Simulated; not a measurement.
# CoCl (quintet): wB97M-V, B2PLYP over vertical spin and charge gaps, def2-QZVPP

How well do these functionals follow the top wave-function level for CoCl (quintet) over vertical spin and charge gaps?

The runs use an electronic-structure code, Gaussian basis; def2-QZVPP, all electrons in the functionals, frozen cores in the correlation of double hybrids and RPA.

To be run: wB97M-V, B2PLYP, at charge 0, quintet; charge 0, triplet; charge 0, septet; charge 1, quartet; charge 1, sextet.

### Step 1. The system

The geometry is a PBE0/def2-TZVP stationary point (not a proven minimum).

2 atoms, charge 0, spin multiplicity 5.

Atoms are counted from 1 here; the program's logs count them from 0.

Bond lengths: Co1–Cl2 2.173 Å.

No dispersion term is added; wB97M-V holds VV10 nonlocal correlation.

The geometry shown and the zero of energy belong to the point charge 0, quintet. The yardstick, UCCSD(T), and other wave-function levels (R restricted, U unrestricted, valence and pair active spaces) come from earlier runs.

### Step 2. wB97M-V, charge 0, quintet

The input, in.yaml:

```yaml
crystal:
  periodic: [false, false, false]
  atoms:
    - {symbol: Co, position_ang: [0.000000, 0.000000, 0.000000]}
    - {symbol: Cl, position_ang: [0.000000, 0.000000, 2.172600]}
basis:
  gaussian: {orbitals: "def2-QZVPP.json"}
magnetization: {spin_polarized: true, initial_magnetization: 4}
hamiltonian: {xc: {name: wB97M-V}}
output: {orbitals: {seedname: orbitals}}
```

Run with:

```console
> dft run in.yaml --threads 2 --pin off --events-out ev --progress --plain --max-ram 15360MiB --backend cuda --devices 0, --max-vram 18GiB
```

Log:

```text
Functional definition: wB97M-V
  name "wB97M-V"
  cite "Mardirossian & Head-Gordon, J. Chem. Phys. 144, 214110 (2016) doi:10.1063/1.4952647"
  cite "Becke, J. Chem. Phys. 107, 8554 (1997) doi:10.1063/1.475007"
  cite "Vydrov & Van Voorhis, J. Chem. Phys. 133, 244103 (2010) doi:10.1063/1.3521275"
  # Of w^i u^j: cxij and so on, Table III.
  parameter omega = 0.3/bohr
  parameter cx = 0.15
  parameter cx01 = 1.007
  parameter cx10 = 0.259
  parameter css00 = 0.443
  parameter css04 = -1.437
  parameter css10 = -4.535
  parameter css20 = -3.390
  parameter css43 = 4.278
  parameter cos00 = 1.000
  parameter cos10 = 1.358
  parameter cos20 = 2.924
  parameter cos21 = -8.812
  parameter cos60 = -1.390
  parameter cos61 = 9.142
  parameter b = 6.0
  parameter c = 0.01
  gx(w, u) = 1 - cx + cx01*u + cx10*w
  gss(w, u) = css00 + css04*u^4 + css10*w + css20*w^2 + css43*w^4*u^3
  gos(w, u) = cos00 + cos10*w + (cos20 + cos21*u)*w^2 + (cos60 + cos61*u)*w^6
  exchange = spin_sum(e_x_unif_sr(omega)*gx(b97_w, b97_u_x)) + cx*exact_x_sr(omega) + exact_x_lr(omega)
  correlation = spin_sum(e_c_pw_mod_same_spin*gss(b97_w, b97_u_same))
      + integral(e_c_pw_mod_opposite_spin*gos(b97_w_opposite, b97_u_opposite)) + vv10(b, c)
947 factors; their error is unknown
129 factors; integrals over basis functions are off by at most 1.1e-4 eV
mean field evaluation 1: about -50142.7298 eV, gradient 4.1e1 eV
mean field evaluation 2: about -50129.9210 eV, gradient 9.5e1 eV
mean field evaluation 4: about -50147.5590 eV, gradient 1.9e0 eV
mean field evaluation 8: about -50147.6651 eV, gradient 1.5e-1 eV
mean field evaluation 16: about -50147.7162 eV, gradient 7.2e-3 eV
mean field evaluation 32: about -50148.6117 eV, gradient 5.5e-2 eV
mean field evaluation 64: about -50148.5932 eV, gradient 7.7e-2 eV
mean field evaluation 96: about -50148.6021 eV, gradient 1.4e0 eV
mean field -50148.61291820 eV, -1842.9275327933 hartree, gradient 8.0e-6 eV, S^2 6.003797; 8 other end points of the search recorded, 0 dependent functions left out
reference -50148.61295884 eV, -1842.9275342866 hartree; 24, 20 occupied and 146, 150 virtual orbitals, 947 factors
Total energy: -50148.61295884 eV, -1842.9275342866 hartree
```

Run time: 51 s. Hardware: 1 × H100 (card shared with other runs) with 2 threads of AMD EPYC 7R13, shared host; peak host memory 0.94 GiB.

From the report: ⟨S²⟩ of the determinant 6.004 (pure quintet: 6.00).

### Step 3. wB97M-V, charge 0, triplet

Edit in.yaml of step 2 so:

```diff
@@ -7,3 +7,3 @@
   gaussian: {orbitals: "def2-QZVPP.json"}
-magnetization: {spin_polarized: true, initial_magnetization: 4}
+magnetization: {spin_polarized: true, initial_magnetization: 2}
 hamiltonian: {xc: {name: wB97M-V}}
```

The command is unchanged.

Log:

```text
Functional definition: wB97M-V
  name "wB97M-V"
  cite "Mardirossian & Head-Gordon, J. Chem. Phys. 144, 214110 (2016) doi:10.1063/1.4952647"
  cite "Becke, J. Chem. Phys. 107, 8554 (1997) doi:10.1063/1.475007"
  cite "Vydrov & Van Voorhis, J. Chem. Phys. 133, 244103 (2010) doi:10.1063/1.3521275"
  # Of w^i u^j: cxij and so on, Table III.
  parameter omega = 0.3/bohr
  parameter cx = 0.15
  parameter cx01 = 1.007
  parameter cx10 = 0.259
  parameter css00 = 0.443
  parameter css04 = -1.437
  parameter css10 = -4.535
  parameter css20 = -3.390
  parameter css43 = 4.278
  parameter cos00 = 1.000
  parameter cos10 = 1.358
  parameter cos20 = 2.924
  parameter cos21 = -8.812
  parameter cos60 = -1.390
  parameter cos61 = 9.142
  parameter b = 6.0
  parameter c = 0.01
  gx(w, u) = 1 - cx + cx01*u + cx10*w
  gss(w, u) = css00 + css04*u^4 + css10*w + css20*w^2 + css43*w^4*u^3
  gos(w, u) = cos00 + cos10*w + (cos20 + cos21*u)*w^2 + (cos60 + cos61*u)*w^6
  exchange = spin_sum(e_x_unif_sr(omega)*gx(b97_w, b97_u_x)) + cx*exact_x_sr(omega) + exact_x_lr(omega)
  correlation = spin_sum(e_c_pw_mod_same_spin*gss(b97_w, b97_u_same))
      + integral(e_c_pw_mod_opposite_spin*gos(b97_w_opposite, b97_u_opposite)) + vv10(b, c)
947 factors; their error is unknown
129 factors; integrals over basis functions are off by at most 1.1e-4 eV
mean field evaluation 1: about -50134.1824 eV, gradient 7.9e1 eV
mean field evaluation 2: about -49608.2234 eV, gradient 2.8e2 eV
mean field evaluation 4: about -50144.5840 eV, gradient 3.7e1 eV
mean field evaluation 8: about -50148.9510 eV, gradient 7.0e-1 eV
mean field evaluation 16: about -50149.0124 eV, gradient 1.2e-2 eV
mean field evaluation 32: about -50149.0911 eV, gradient 1.1e0 eV
mean field evaluation 64: about -50149.3449 eV, gradient 2.0e-1 eV
mean field -50149.38083243 eV, -1842.9557531204 hartree, gradient 1.0e-5 eV, S^2 2.054821; 7 other end points of the search recorded, 0 dependent functions left out
reference -50149.38087933 eV, -1842.9557548443 hartree; 23, 21 occupied and 147, 149 virtual orbitals, 947 factors
Total energy: -50149.38087933 eV, -1842.9557548443 hartree
```

It took 8 s on 1 × H100 (card shared with other runs) with 2 threads of AMD EPYC 7R13, shared host; peak host memory 0.94 GiB.

From the report: ⟨S²⟩ of the determinant 2.055 (pure triplet: 2.00).

From charge 0, quintet: -74.1 kJ/mol.

### Step 4. wB97M-V, charge 0, septet

Edit in.yaml of step 3 so:

```diff
@@ -7,3 +7,3 @@
   gaussian: {orbitals: "def2-QZVPP.json"}
-magnetization: {spin_polarized: true, initial_magnetization: 2}
+magnetization: {spin_polarized: true, initial_magnetization: 6}
 hamiltonian: {xc: {name: wB97M-V}}
```

The command is unchanged.

Log:

```text
Functional definition: wB97M-V
  name "wB97M-V"
  cite "Mardirossian & Head-Gordon, J. Chem. Phys. 144, 214110 (2016) doi:10.1063/1.4952647"
  cite "Becke, J. Chem. Phys. 107, 8554 (1997) doi:10.1063/1.475007"
  cite "Vydrov & Van Voorhis, J. Chem. Phys. 133, 244103 (2010) doi:10.1063/1.3521275"
  # Of w^i u^j: cxij and so on, Table III.
  parameter omega = 0.3/bohr
  parameter cx = 0.15
  parameter cx01 = 1.007
  parameter cx10 = 0.259
  parameter css00 = 0.443
  parameter css04 = -1.437
  parameter css10 = -4.535
  parameter css20 = -3.390
  parameter css43 = 4.278
  parameter cos00 = 1.000
  parameter cos10 = 1.358
  parameter cos20 = 2.924
  parameter cos21 = -8.812
  parameter cos60 = -1.390
  parameter cos61 = 9.142
  parameter b = 6.0
  parameter c = 0.01
  gx(w, u) = 1 - cx + cx01*u + cx10*w
  gss(w, u) = css00 + css04*u^4 + css10*w + css20*w^2 + css43*w^4*u^3
  gos(w, u) = cos00 + cos10*w + (cos20 + cos21*u)*w^2 + (cos60 + cos61*u)*w^6
  exchange = spin_sum(e_x_unif_sr(omega)*gx(b97_w, b97_u_x)) + cx*exact_x_sr(omega) + exact_x_lr(omega)
  correlation = spin_sum(e_c_pw_mod_same_spin*gss(b97_w, b97_u_same))
      + integral(e_c_pw_mod_opposite_spin*gos(b97_w_opposite, b97_u_opposite)) + vv10(b, c)
947 factors; their error is unknown
129 factors; integrals over basis functions are off by at most 1.1e-4 eV
mean field evaluation 1: about -50140.5464 eV, gradient 1.5e1 eV
mean field evaluation 2: about -50137.7967 eV, gradient 4.1e1 eV
mean field evaluation 4: about -50142.0559 eV, gradient 3.1e0 eV
mean field evaluation 8: about -50142.1407 eV, gradient 2.4e-1 eV
mean field evaluation 16: about -50142.2022 eV, gradient 9.2e-2 eV
mean field evaluation 32: about -50142.4194 eV, gradient 8.1e-6 eV
mean field -50142.41940076 eV, -1842.6999252255 hartree, gradient 8.1e-6 eV, S^2 12.007142; 3 other end points of the search recorded, 0 dependent functions left out
reference -50142.41944097 eV, -1842.6999267029 hartree; 25, 19 occupied and 145, 151 virtual orbitals, 947 factors
Total energy: -50142.41944097 eV, -1842.6999267029 hartree
```

It took 4.2 s on 1 × H100 (card shared with other runs) with 2 threads of AMD EPYC 7R13, shared host; peak host memory 0.94 GiB.

From the report: ⟨S²⟩ of the determinant 12.007 (pure septet: 12.00).

From charge 0, quintet: +597.6 kJ/mol.

### Step 5. wB97M-V, charge 1, quartet

Edit in.yaml of step 4 so:

```diff
@@ -7,3 +7,4 @@
   gaussian: {orbitals: "def2-QZVPP.json"}
-magnetization: {spin_polarized: true, initial_magnetization: 6}
+total_charge: 1
+magnetization: {spin_polarized: true, initial_magnetization: 3}
 hamiltonian: {xc: {name: wB97M-V}}
```

Launched as before.

Log:

```text
Functional definition: wB97M-V
  name "wB97M-V"
  cite "Mardirossian & Head-Gordon, J. Chem. Phys. 144, 214110 (2016) doi:10.1063/1.4952647"
  cite "Becke, J. Chem. Phys. 107, 8554 (1997) doi:10.1063/1.475007"
  cite "Vydrov & Van Voorhis, J. Chem. Phys. 133, 244103 (2010) doi:10.1063/1.3521275"
  # Of w^i u^j: cxij and so on, Table III.
  parameter omega = 0.3/bohr
  parameter cx = 0.15
  parameter cx01 = 1.007
  parameter cx10 = 0.259
  parameter css00 = 0.443
  parameter css04 = -1.437
  parameter css10 = -4.535
  parameter css20 = -3.390
  parameter css43 = 4.278
  parameter cos00 = 1.000
  parameter cos10 = 1.358
  parameter cos20 = 2.924
  parameter cos21 = -8.812
  parameter cos60 = -1.390
  parameter cos61 = 9.142
  parameter b = 6.0
  parameter c = 0.01
  gx(w, u) = 1 - cx + cx01*u + cx10*w
  gss(w, u) = css00 + css04*u^4 + css10*w + css20*w^2 + css43*w^4*u^3
  gos(w, u) = cos00 + cos10*w + (cos20 + cos21*u)*w^2 + (cos60 + cos61*u)*w^6
  exchange = spin_sum(e_x_unif_sr(omega)*gx(b97_w, b97_u_x)) + cx*exact_x_sr(omega) + exact_x_lr(omega)
  correlation = spin_sum(e_c_pw_mod_same_spin*gss(b97_w, b97_u_same))
      + integral(e_c_pw_mod_opposite_spin*gos(b97_w_opposite, b97_u_opposite)) + vv10(b, c)
947 factors; their error is unknown
129 factors; integrals over basis functions are off by at most 1.1e-4 eV
mean field evaluation 1: about -50050.6642 eV, gradient 1.9e2 eV
mean field evaluation 2: about -49235.2460 eV, gradient 4.1e2 eV
mean field evaluation 4: about -49883.7731 eV, gradient 3.0e2 eV
mean field evaluation 8: about -50139.0492 eV, gradient 1.4e1 eV
mean field evaluation 16: about -50139.7880 eV, gradient 2.9e-2 eV
mean field evaluation 32: about -50139.8113 eV, gradient 1.1e0 eV
mean field evaluation 64: about -50140.3814 eV, gradient 8.7e-1 eV
mean field evaluation 96: about -50140.6157 eV, gradient 5.9e-5 eV
mean field evaluation 128: about -50140.6015 eV, gradient 2.4e-1 eV
mean field -50140.61918220 eV, -1842.6337684133 hartree, gradient 5.4e-6 eV, S^2 3.756235; 11 other end points of the search recorded, 0 dependent functions left out
reference -50140.61922138 eV, -1842.6337698534 hartree; 23, 20 occupied and 147, 150 virtual orbitals, 947 factors
Total energy: -50140.61922138 eV, -1842.6337698534 hartree
```

Wall time 17 s (1 × H100 (card shared with other runs) with 2 threads of AMD EPYC 7R13, shared host); peak host memory 0.95 GiB.

From the report: ⟨S²⟩ of the determinant 3.756 (pure quartet: 3.75).

From charge 0, quintet: +771.3 kJ/mol.

### Step 6. wB97M-V, charge 1, sextet

Edit in.yaml of step 5 so:

```diff
@@ -8,3 +8,3 @@
 total_charge: 1
-magnetization: {spin_polarized: true, initial_magnetization: 3}
+magnetization: {spin_polarized: true, initial_magnetization: 5}
 hamiltonian: {xc: {name: wB97M-V}}
```

Same command.

Log:

```text
Functional definition: wB97M-V
  name "wB97M-V"
  cite "Mardirossian & Head-Gordon, J. Chem. Phys. 144, 214110 (2016) doi:10.1063/1.4952647"
  cite "Becke, J. Chem. Phys. 107, 8554 (1997) doi:10.1063/1.475007"
  cite "Vydrov & Van Voorhis, J. Chem. Phys. 133, 244103 (2010) doi:10.1063/1.3521275"
  # Of w^i u^j: cxij and so on, Table III.
  parameter omega = 0.3/bohr
  parameter cx = 0.15
  parameter cx01 = 1.007
  parameter cx10 = 0.259
  parameter css00 = 0.443
  parameter css04 = -1.437
  parameter css10 = -4.535
  parameter css20 = -3.390
  parameter css43 = 4.278
  parameter cos00 = 1.000
  parameter cos10 = 1.358
  parameter cos20 = 2.924
  parameter cos21 = -8.812
  parameter cos60 = -1.390
  parameter cos61 = 9.142
  parameter b = 6.0
  parameter c = 0.01
  gx(w, u) = 1 - cx + cx01*u + cx10*w
  gss(w, u) = css00 + css04*u^4 + css10*w + css20*w^2 + css43*w^4*u^3
  gos(w, u) = cos00 + cos10*w + (cos20 + cos21*u)*w^2 + (cos60 + cos61*u)*w^6
  exchange = spin_sum(e_x_unif_sr(omega)*gx(b97_w, b97_u_x)) + cx*exact_x_sr(omega) + exact_x_lr(omega)
  correlation = spin_sum(e_c_pw_mod_same_spin*gss(b97_w, b97_u_same))
      + integral(e_c_pw_mod_opposite_spin*gos(b97_w_opposite, b97_u_opposite)) + vv10(b, c)
947 factors; their error is unknown
129 factors; integrals over basis functions are off by at most 1.1e-4 eV
mean field evaluation 1: about -50084.3460 eV, gradient 1.4e2 eV
mean field evaluation 2: about -49352.5719 eV, gradient 3.6e2 eV
mean field evaluation 4: about -50095.6639 eV, gradient 1.2e2 eV
mean field evaluation 8: about -50136.9759 eV, gradient 7.0e0 eV
mean field evaluation 16: about -50137.1416 eV, gradient 7.6e-2 eV
mean field evaluation 32: about -50137.6391 eV, gradient 9.4e-6 eV
mean field -50137.63908536 eV, -1842.5242518745 hartree, gradient 9.7e-6 eV, S^2 8.759083; 3 other end points of the search recorded, 0 dependent functions left out
reference -50137.63912828 eV, -1842.5242534520 hartree; 24, 19 occupied and 146, 151 virtual orbitals, 947 factors
Total energy: -50137.63912828 eV, -1842.5242534520 hartree
```

Wall time 3.8 s (1 × H100 (card shared with other runs) with 2 threads of AMD EPYC 7R13, shared host); peak host memory 0.93 GiB.

From the report: ⟨S²⟩ of the determinant 8.759 (pure sextet: 8.75).

From charge 0, quintet: +1058.8 kJ/mol.

(Part 1 of 2 ends here.)
